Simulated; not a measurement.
# Br2H3HfNO: single points with varied inputs, part 2 of 2

Gaussian basis; the settings change from run to run. The steps go on from the part before.

## Step 7: revPBE/def2-SVP

This run has atoms shaken by 0.08 Å, a point charge of 0.50 e beside it, relativity set to scalar.

Input file in.yaml:

```yaml
crystal:
  periodic: [false, false, false]
  atoms:
    - {symbol: N, position_ang: [-1.042350, 0.816682, 0.833678]}
    - {symbol: Hf, position_ang: [0.145694, -0.007493, -0.550623]}
    - {symbol: O, position_ang: [1.052769, -1.385418, 0.397850]}
    - {symbol: Br, position_ang: [-1.023683, -0.986478, -2.489348]}
    - {symbol: Br, position_ang: [1.954410, 1.684427, -1.405047]}
    - {symbol: H, position_ang: [-1.609190, 1.595072, 0.516207]}
    - {symbol: H, position_ang: [-1.078554, 0.605832, 1.909507]}
    - {symbol: H, position_ang: [1.719209, -2.043610, 0.696501]}
basis:
  gaussian: {orbitals: def2-SVP, point_charges: [{charge: 0.50, position_ang: [4.540, -0.924, 0.813]}]}
hamiltonian: {xc: {name: revPBE}, pseudopotentials: {relativity: scalar}}
```

Command:

```sh
$ dft run in.yaml --threads 4 --pin off --events-out ev --progress --plain --max-ram 10444MiB
```

Standard output:

```text
Functional definition: revPBE
  name "revPBE"
  cite "Zhang & Yang, Phys. Rev. Lett. 80, 890 (1998) doi:10.1103/PhysRevLett.80.890"
  cite "Perdew, Burke & Ernzerhof, Phys. Rev. Lett. 77, 3865 (1996) doi:10.1103/PhysRevLett.77.3865"
  parameter kappa = 1.245
  parameter beta = 0.06672455060314922
  exchange = pbe_x(kappa = kappa, mu = beta*pi^2/3)
  correlation = pbe_c(beta = beta)
1493 factors; their error is unknown
mean field evaluation 1: about -146292.0698 eV, gradient 8.5e1 eV
mean field evaluation 2: about -146151.4618 eV, gradient 2.5e2 eV
mean field evaluation 4: about -146303.8727 eV, gradient 3.0e1 eV
mean field evaluation 8: about -146306.2732 eV, gradient 4.6e-1 eV
mean field evaluation 16: about -146306.1049 eV, gradient 4.1e-4 eV
mean field -146306.10491660 eV, -5376.6501858454 hartree, gradient 7.4e-5 eV, S^2 0.000000; 0 other end points of the search recorded, 0 dependent functions left out
reference -146306.10500993 eV, -5376.6501892751 hartree; 50, 50 occupied and 89, 89 virtual orbitals, 1493 factors
Total energy: -146306.10500993 eV, -5376.6501892751 hartree
Relativity: scalar
```

It took 1.2 s on 4 threads of Intel Xeon Platinum 8488C, shared host; peak memory 0.48 GiB.

## Step 8: B2PLYP/def2-SVPD

Set apart from the defaults: relativity set to scalar, high accuracy.

Input file in.yaml:

```yaml
crystal:
  periodic: [false, false, false]
  atoms:
    - {symbol: N, position_ang: [-0.973069, 0.818064, 0.826251]}
    - {symbol: Hf, position_ang: [0.218969, -0.058388, -0.525651]}
    - {symbol: O, position_ang: [1.106164, -1.434158, 0.424540]}
    - {symbol: Br, position_ang: [-1.191016, -0.962064, -2.406261]}
    - {symbol: Br, position_ang: [1.826269, 1.650972, -1.439983]}
    - {symbol: H, position_ang: [-1.589025, 1.598318, 0.640364]}
    - {symbol: H, position_ang: [-1.055890, 0.554002, 1.797729]}
    - {symbol: H, position_ang: [1.657586, -2.166747, 0.683020]}
basis:
  gaussian: {orbitals: def2-SVPD}
hamiltonian: {xc: {name: B2PLYP}, pseudopotentials: {relativity: scalar}}
accuracy: high
output: {forces: true}
```

The command is unchanged.

Standard output, cut to the lines that bear on the results:

```text
Functional definition: B2PLYP
  name "B2PLYP"
  cite "Grimme, J. Chem. Phys. 124, 034108 (2006) doi:10.1063/1.2148954"
  cite "Becke, Phys. Rev. A 38, 3098 (1988) doi:10.1103/PhysRevA.38.3098"
  cite "Lee, Yang & Parr, Phys. Rev. B 37, 785 (1988) doi:10.1103/PhysRevB.37.785"
[...]
3535 factors; integrals over basis functions are off by at most 4.2e-9 eV
[...]
mean field -146281.10007602 eV, -5375.7312749029 hartree, gradient 8.6e-8 eV, S^2 0.000000; 0 other end points of the search recorded, 0 dependent functions left out
20 core orbitals not correlated: weight in the atoms' cores, before any rotation towards them, 1.000 or more for the frozen orbitals, at most 0.000 for the correlated occupied ones
reference -146281.10010428 eV, -5375.7312759416 hartree; 30, 30 occupied and 134, 134 virtual orbitals, 3535 factors
second order -36.24505619 eV of doubles, -0.00000000 eV of singles
[...]
Total energy: -146290.88626945 eV, -5376.0909108783 hartree
Relativity: scalar
Atom 0 at    -0.973069     0.818064     0.826251 Å, force    -0.048000     0.032158     0.062925 eV/Å
Atom 1 at     0.218969    -0.058388    -0.525651 Å, force    -0.091458     0.284885    -0.484725 eV/Å
Atom 2 at     1.106164    -1.434158     0.424540 Å, force     0.185210    -0.290754     0.207275 eV/Å
Atom 3 at    -1.191016    -0.962064    -2.406261 Å, force    -0.094950    -0.064564    -0.118560 eV/Å
Atom 4 at     1.826269     1.650972    -1.439983 Å, force     0.108901     0.112121    -0.053285 eV/Å
Atom 5 at    -1.589025     1.598318     0.640364 Å, force    -0.174222     0.215409    -0.038364 eV/Å
Atom 6 at    -1.055890     0.554002     1.797729 Å, force    -0.037877    -0.063597     0.290279 eV/Å
Atom 7 at     1.657586    -2.166747     0.683020 Å, force     0.152397    -0.225658     0.134455 eV/Å
Dipole moment:    -0.020933    -0.223255     0.668819 e Å
```

Wall time 33 s (4 threads of Intel Xeon Platinum 8488C, shared host); peak memory 1.4 GiB.

Largest force 0.570 eV/Å, dipole 3.39 D.

## Step 9: PBE0-DH/def2-SVP

This run has charge +1, multiplicity 2, coordinates scaled by 0.96.

Input file in.yaml:

```yaml
crystal:
  periodic: [false, false, false]
  atoms:
    - {symbol: N, position_ang: [-0.934146, 0.785342, 0.793201]}
    - {symbol: Hf, position_ang: [0.210211, -0.056053, -0.504625]}
    - {symbol: O, position_ang: [1.061918, -1.376791, 0.407558]}
    - {symbol: Br, position_ang: [-1.143375, -0.923581, -2.310010]}
    - {symbol: Br, position_ang: [1.753218, 1.584933, -1.382383]}
    - {symbol: H, position_ang: [-1.525464, 1.534385, 0.614749]}
    - {symbol: H, position_ang: [-1.013655, 0.531842, 1.725820]}
    - {symbol: H, position_ang: [1.591283, -2.080077, 0.655699]}
basis:
  gaussian: {orbitals: def2-SVP}
total_charge: 1
magnetization: {spin_polarized: true, initial_magnetization: 1}
hamiltonian: {xc: {name: PBE0-DH}}
output: {forces: true}
```

The command is unchanged.

Standard output, cut to the lines that bear on the results:

```text
Functional definition: PBE0-DH
  name "PBE0-DH"
  cite "Brémond & Adamo, J. Chem. Phys. 135, 024106 (2011) doi:10.1063/1.3604569"
  cite "Perdew, Burke & Ernzerhof, Phys. Rev. Lett. 77, 3865 (1996) doi:10.1103/PhysRevLett.77.3865"
[...]
1356 factors; integrals over basis functions are off by at most 1.2e-3 eV
[...]
mean field -144931.08005959 eV, -5326.1189543754 hartree, gradient 1.9e-6 eV, S^2 0.773987; 5 other end points of the search recorded, 0 dependent functions left out
20 core orbitals not correlated: weight in the atoms' cores, before any rotation towards them, 1.000 or more for the frozen orbitals, at most 0.000 for the correlated occupied ones
reference -144931.08009539 eV, -5326.1189556911 hartree; 30, 29 occupied and 89, 90 virtual orbitals, 1356 factors
second order -34.36642331 eV of doubles, -0.00000000 eV of singles
[...]
Total energy: -144935.37589830 eV, -5326.2768235364 hartree
Atom 0 at    -0.934146     0.785342     0.793201 Å, force    -1.054748     0.856599     0.976645 eV/Å
Atom 1 at     0.210211    -0.056053    -0.504625 Å, force     2.349705    -1.430691    -3.466022 eV/Å
Atom 2 at     1.061918    -1.376791     0.407558 Å, force    -0.663002     0.684394     0.220444 eV/Å
Atom 3 at    -1.143375    -0.923581    -2.310010 Å, force    -0.845011    -0.345793    -0.780214 eV/Å
Atom 4 at     1.753218     1.584933    -1.382383 Å, force     0.660278     0.957749    -0.298186 eV/Å
Atom 5 at    -1.525464     1.534385     0.614749 Å, force    -1.798659     2.230085    -0.412159 eV/Å
Atom 6 at    -1.013655     0.531842     1.725820 Å, force    -0.314128    -0.686341     2.834111 eV/Å
Atom 7 at     1.591283    -2.080077     0.655699 Å, force     1.665565    -2.266002     0.925382 eV/Å
Dipole moment:    -0.418167     0.070712     1.113594 e Å
```

It took 17 s on 4 threads of Intel Xeon Platinum 8488C, shared host; peak memory 0.99 GiB.

Largest force 4.425 eV/Å, ⟨S²⟩ 0.774.

## Step 10: RPA/def2-SVP

Set apart from the defaults: charge +1, multiplicity 2, coordinates scaled by 1.25, correlated electrons set to outside_noble_gas.

Input file in.yaml:

```yaml
crystal:
  periodic: [false, false, false]
  atoms:
    - {symbol: N, position_ang: [-1.216336, 1.022581, 1.032814]}
    - {symbol: Hf, position_ang: [0.273712, -0.072985, -0.657063]}
    - {symbol: O, position_ang: [1.382705, -1.792697, 0.530675]}
    - {symbol: Br, position_ang: [-1.488770, -1.202580, -3.007826]}
    - {symbol: Br, position_ang: [2.282836, 2.063715, -1.799978]}
    - {symbol: H, position_ang: [-1.986281, 1.997897, 0.800455]}
    - {symbol: H, position_ang: [-1.319863, 0.692502, 2.247161]}
    - {symbol: H, position_ang: [2.071983, -2.708433, 0.853775]}
basis:
  gaussian: {orbitals: def2-SVP}
total_charge: 1
magnetization: {spin_polarized: true, initial_magnetization: 1}
hamiltonian: {xc: {name: PBE}}
correlation: {method: rpa, electrons: outside_noble_gas}
```

Launched as before.

Standard output, cut to the lines that bear on the results:

```text
Functional definition: PBE
  name "PBE"
  cite "Perdew, Burke & Ernzerhof, Phys. Rev. Lett. 77, 3865 (1996) doi:10.1103/PhysRevLett.77.3865"
  parent pbe
[...]
1367 factors; integrals over basis functions are off by at most 8.0e-4 eV
[...]
mean field -144931.88901750 eV, -5326.1486830304 hartree, gradient 2.9e-6 eV, S^2 0.783248; 10 other end points of the search recorded, 0 dependent functions left out
34 core orbitals not correlated: weight in the atoms' cores, before any rotation towards them, 0.999 or more for the frozen orbitals, at most 0.000 for the correlated occupied ones
reference -144822.14159621 eV, -5322.1155396874 hartree; 16, 15 occupied and 89, 90 virtual orbitals, 1367 factors
Total energy: -144855.54332769 eV, -5323.3430306789 hartree
```

It took 16 s on 4 threads of Intel Xeon Platinum 8488C, shared host; peak memory 0.57 GiB.

⟨S²⟩ 0.783.

## Step 11: The runs in one table

| level | charge | multiplicity | geometry | functions | energy (eV) | time |
| --- | --- | --- | --- | --- | --- | --- |
| wB97X/def2-SVP | 0 | 1 | shaken | 139 | -144967.702 | 10 s |
| BLYP/def2-SVP | 0 | 1 | relaxed | 139 | -144973.232 | 1.4 s |
| revPBE/x2c-TZVPPall | 0 | 1 | shaken, point charge | 297 | -555794.779 | 27 s |
| CAM-B3LYP/def2-mTZVP | 0 | 1 | shaken | 160 | -144993.554 | 3.8 s |
| r2SCANh/def2-SVPD | 0 | 1 | relaxed | 184 | -144970.457 | 27 s |
| revPBE/def2-SVP | 0 | 1 | shaken, point charge | 139 | -146306.105 | 1.2 s |
| B2PLYP/def2-SVPD | 0 | 1 | relaxed | 184 | -146290.886 | 33 s |
| PBE0-DH/def2-SVP | 1 | 2 | scaled | 139 | -144935.376 | 17 s |
| RPA/def2-SVP | 1 | 2 | scaled | 139 | -144855.543 | 16 s |

## Step 12: Outcome

This closing draws on all 2 parts.

| quantity | value |
| --- | --- |
| runs | 9 |
| quickest | revPBE/def2-SVP, 1.2 s |
| slowest | B2PLYP/def2-SVPD, 33 s |
| spread of total energies, same state and geometry | 1320.4 eV |
| dipole, same state and geometry | 3.39 to 3.50 D |

**Reading.** B2PLYP/def2-SVPD took 28 times as long as revPBE/def2-SVP. The jobs differ in tasks and options as well as level. The totals spread over 1320 eV; they can't be compared across methods or bases. Some of these runs are scalar-relativistic and others not, which shifts the totals of all-electron atoms past neon by several eV an atom and more; core potentials, where a basis has them, take the core out of the total altogether. At the PBE0-D4/def2-TZVP geometry and in the same state, the sound runs without point charges leave forces up to 0.86 eV/Å (BLYP/def2-SVP), against 24.2 eV/Å where the atoms were moved.
